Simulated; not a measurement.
**Cf⁺ in [Rn] 5f10 7s1: an all-electron calculation**

What are the levels of the californium ion Cf+, how large are its shells, and how does its energy divide?

Method: Dirac Kohn-Sham, LDA (Slater exchange, Perdew-Wang correlation), spin-unpolarised, spherical densities, finite nucleus; open shells fill j = l - 1/2 first. Code: a radial shooting solver on a logarithmic mesh, Libxc functionals.

### 1 The system

* element: californium (Z = 98)
* charge: +1
* electrons: 97
* configuration: [Rn] 5f10 7s1
* nuclear rms radius: 5.8435 fm

In the logs a row gives level, spin channel, occupation and eigenvalue; Etot, Ekin, Encl (electron-nucleus), Eh (Hartree) and Exc are energies, all in hartree; err is the last residual, it the number of iterations.

### 2 The run

Settings of this run:

```text
Z 98
configuration [Rn] 5f10 7s1 6d0 7p0
relativity Dirac
functional lda,pw
spin unpolarised
j_filling energy
nucleus finite rms 5.8435 fm
c 137.035999084
```

Run with:

```
$ python run_ks.py task.json out
```

The same process makes all the runs of this session.

Standard output:

```text
1s1/2   1   2.0000       -4961.75511786
2s1/2   1   2.0000        -949.89933635
2p1/2   1   2.0000        -919.57061889
2p3/2   1   4.0000        -726.25687435
3s1/2   1   2.0000        -244.68567051
3p1/2   1   2.0000        -230.49312164
3p3/2   1   4.0000        -185.22283592
3d3/2   1   4.0000        -162.64376243
3d5/2   1   6.0000        -153.80371183
4s1/2   1   2.0000         -64.68068746
4p1/2   1   2.0000         -58.09638207
4p3/2   1   4.0000         -45.91224235
4d3/2   1   4.0000         -35.42751199
4d5/2   1   6.0000         -33.23990520
4f5/2   1   6.0000         -19.41195235
4f7/2   1   8.0000         -18.81228169
5s1/2   1   2.0000         -14.90981471
5p1/2   1   2.0000         -12.21394225
5p3/2   1   4.0000          -9.09837949
5d3/2   1   4.0000          -5.13682770
5d5/2   1   6.0000          -4.67437039
5f5/2   1   6.0000          -0.42338563
5f7/2   1   4.0000          -0.36406458
6s1/2   1   2.0000          -2.30112882
6p1/2   1   2.0000          -1.50810314
6p3/2   1   4.0000          -1.03142578
7s1/2   1   1.0000          -0.35428450
6d3/2   1   0.0000          -0.26186136
6d5/2   1   0.0000          -0.23971921
7p1/2   1   0.0000          -0.22514422
7p3/2   1   0.0000          -0.18353456
Etot -33059.308719727946
Ekin 41944.900693171345
Encl -86687.52310351512
Eh 12206.220975146674
Exc -522.9072845308405
err 1.0918197009039915e-08
it 16
```

Residual by iteration: 2.0e+01, 1.0e+01, 1.9e+00, 2.6e-01, 3.9e-01, 3.3e-02, 1.2e-02, 2.1e-04, 1.7e-04, 5.5e-05, 1.1e-05, 3.0e-06, 5.9e-08, 2.2e-08, 1.1e-08, 1.1e-08.

### 3 Radial structure

Sizes of the orbitals, from the radial functions (bohr):

```
level  occupation  energy (eV)      <r>  outermost maximum (interpolated)  90 % within  nodes
1s1/2           2      -135016  0.01241                           0.00722       0.0232      0
2s1/2           2       -25848  0.05120                            0.0440       0.0814      1
2p1/2           2       -25023  0.04102                            0.0308       0.0701      0
2p3/2           4     -19762.5  0.05209                            0.0405       0.0848      0
3s1/2           2      -6658.2   0.1337                             0.125        0.198      2
3p1/2           2      -6272.0   0.1250                             0.115        0.190      1
3p3/2           4      -5040.2   0.1448                             0.134        0.217      1
3d3/2           4      -4425.8   0.1244                             0.102        0.193      0
3d5/2           6      -4185.2   0.1301                             0.107        0.201      0
4s1/2           2      -1760.1   0.2889                             0.277        0.414      3
4p1/2           2      -1580.9   0.2859                             0.272        0.415      2
4p3/2           4      -1249.3   0.3242                             0.308        0.468      2
4d3/2           4      -964.03   0.3184                             0.295        0.471      1
4d5/2           6      -904.50   0.3295                             0.305        0.486      1
4f5/2           6      -528.23   0.3132                             0.255        0.482      0
4f7/2           8      -511.91   0.3185                             0.260        0.490      0
5s1/2           2      -405.72   0.5898                             0.565        0.832      4
5p1/2           2      -332.36   0.6084                             0.577        0.865      3
5p3/2           4      -247.58   0.6897                             0.650        0.981      3
5d3/2           4      -139.78   0.7582                             0.691         1.10      2
5d5/2           6      -127.20   0.7864                             0.715         1.14      2
6s1/2           2      -62.617    1.307                              1.19         1.86      5
6p1/2           2      -41.038    1.460                              1.29         2.11      4
6p3/2           4      -28.067    1.739                              1.51         2.54      4
5f5/2           6      -11.521    1.178                             0.865         1.92      1
5f7/2           4       -9.907    1.228                             0.884         2.02      1
7s1/2           1       -9.641    3.547                              3.10         5.14      6
6d3/2           0       -7.126    2.895                              2.19         4.55      3
6d5/2           0       -6.523    3.089                              2.34         4.85      3
7p1/2           0       -6.126    4.386                              3.80         6.39      5
7p3/2           0       -4.994    5.074                              4.47         7.34      5
```

The radial density on a logarithmic grid:

```
r (bohr)  4πr²ρ (e/bohr)
0.000601           16.98
0.000964           31.04
 0.00156           54.46
 0.00252           88.58
 0.00404           127.6
 0.00652           155.5
  0.0105           151.8
  0.0169           137.3
  0.0271           169.1
  0.0438           188.4
  0.0708           157.4
   0.113           188.7
   0.183           122.3
   0.294           134.3
   0.475           53.31
   0.762           39.98
    1.23           17.18
    1.99           5.139
    3.19          0.8272
    5.15          0.1182
```

Radial Coulomb (F) and exchange (G) integrals, eV:

```
integral        shells   value
      F0  7s1/2, 7s1/2   6.915
      F0  7s1/2, 5f7/2   8.713
      G3  7s1/2, 5f7/2   0.558
      F0  7s1/2, 5f5/2   8.745
      G3  7s1/2, 5f5/2   0.509
      F0  7s1/2, 6p3/2   8.417
      G1  7s1/2, 6p3/2   1.105
      F0  7s1/2, 6d3/2   7.501
      G2  7s1/2, 6d3/2   3.071
      F0  5f7/2, 5f7/2  20.459
```

X-ray form factor f at sin θ/λ (1/Å): 0.05: 95.77, 0.15: 88.23, 0.25: 78.65, 0.4: 65.81, 0.6: 53.52, 1: 38.35, 1.5: 27.08.

### 4 What came out

| quantity | value |
| --- | --- |
| total energy | -33059.3087 hartree |
| exchange-correlation share of it | 1.58 % |
| −T/E | 1.2688 |
| highest occupied level | 7s1/2, -9.641 eV |
| most extended occupied level | 7s1/2, <r> = 3.55 bohr |
| radius at density 0.001 e/bohr³ | 4.42 bohr |
| maxima of the radial density | 4 |
| ionisation energy, NIST | 12.0 (semi-emp.) eV |

7 principal shells are occupied and 4 maxima appear in the radial density; where shells overlap, one shows as a shoulder or not at all. −T/E is 1.269: with relativity the kinetic term as defined here no longer equals −E. The top level binds by 9.641 eV, 80 % of the NIST ionisation energy of 12.0 eV; the potential of a semilocal functional falls off too fast, so its top eigenvalue is too shallow. Spin polarisation and multiplet splitting are left out.

Timing: the run behind this needed 0.21 s of wall time on one thread (processor not recorded).
